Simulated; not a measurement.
## Molecular dynamics of La₃ScAl₈

The input (input.yaml):

```yaml
accuracy: low
crystal:
  lattice:
    - [2.873864, 1.659226, 9.488967]
    - [-2.873864, 1.659226, 9.488967]
    - [0.0, -3.318452, 9.488967]
  atoms:
    - { symbol: La, position: [0.374571, 0.374571, 0.374571] }
    - { symbol: La, position: [0.999315, 0.999315, 0.999315] }
    - { symbol: La, position: [0.500555, 0.500555, 0.500555] }
    - { symbol: Sc, position: [0.874903, 0.874903, 0.874903] }
    - { symbol: Al, position: [0.934694, 0.435979, 0.435979] }
    - { symbol: Al, position: [0.44193, 0.93857, 0.93857] }
    - { symbol: Al, position: [0.435979, 0.934694, 0.435979] }
    - { symbol: Al, position: [0.93857, 0.44193, 0.93857] }
    - { symbol: Al, position: [0.187926, 0.187926, 0.187926] }
    - { symbol: Al, position: [0.687009, 0.687009, 0.687009] }
    - { symbol: Al, position: [0.435979, 0.435979, 0.934694] }
    - { symbol: Al, position: [0.93857, 0.93857, 0.44193] }
basis:
  ecutwfc: 420.0
kpoints:
  mp_grid: { grid: [3, 3, 3] }
hamiltonian:
  xc: pbe
  dispersion: d3bj
scf:
  occupations: { method: fermi_dirac, width: 0.36 }
  lower_state_search: "off"
md:
  timestep: 2
  n_steps: 270
  ensemble: nvt_langevin
  temperature: 300.0
  initial_velocities: maxwell_boltzmann
  seed: 406333
  friction: 0.02
  temperature_schedule: [{ n_steps: 270, end_temperature: 4200.0 }]
```

Run as:

```bash
$ dft run input.yaml --threads 2 --pin off --max-ram 5120MiB --backend cpu --events-out ev --progress --plain --runs-dir out
```

It starts from an unrelaxed structure (largest force component 0.09 eV/Å).

Output, in part (step lines):

```
md step     0: t =     0.00 fs  T =   275.0 K (target 300.0 K)  F+E_penalty+E_count = -25197.29871227 eV  E_kin = 0.426558 eV  (7 SCF iters)
[... lines left out ...]
```

The steps, from the saved trajectory:

```csv
time (fs),T (K),potential energy less start (eV)
0,275,0.000
18,210,0.097
36,278,0.263
54,300,0.381
72,472,0.490
90,493,0.488
108,655,0.610
126,1019,0.737
144,1089,0.908
162,1500,1.121
180,1328,1.385
198,1109,1.581
216,1243,2.420
234,1826,2.444
252,1255,2.690
270,1991,2.706
288,2889,2.584
306,2181,2.639
324,2038,3.179
342,1810,2.637
360,3040,2.400
378,3710,3.041
396,1947,5.219
414,4252,3.737
432,3662,2.929
450,4891,2.945
468,2350,4.857
486,2559,4.713
504,3939,3.381
522,4435,3.459
540,3850,4.375
```

All steps were run. The schedule's set-point averaged 3225 K over the second half and the system 3107 K. A run of 0.54 ps of so small a system gives no equilibrium averages. Limits of this set-up: coarse k mesh, low accuracy level.

Mean squared displacements from the first frame to the last, about the centre of mass: La 0.16 Å², Sc 0.39 Å², Al 0.19 Å².

Last frame:

```xyz
12
Lattice="2.8739 1.6592 9.4890 -2.8739 1.6592 9.4890 0.0000 -3.3185 9.4890" Properties=species:S:1:pos:R:3
La 0.015 -0.506 10.110
La -0.210 -0.348 28.631
La 0.059 0.018 14.002
Sc 0.235 -0.747 25.091
Al 1.667 0.566 17.008
Al -1.546 -0.906 21.872
Al -1.513 0.452 16.502
Al 1.268 -1.015 22.151
Al -0.145 -0.625 5.103
Al -0.629 -0.472 19.619
Al 0.389 -1.415 17.001
Al 0.021 1.327 21.893
```

The run took 45 min on 2 threads of Arm Neoverse V1, with other jobs on the host, peak memory 0.8 GiB.
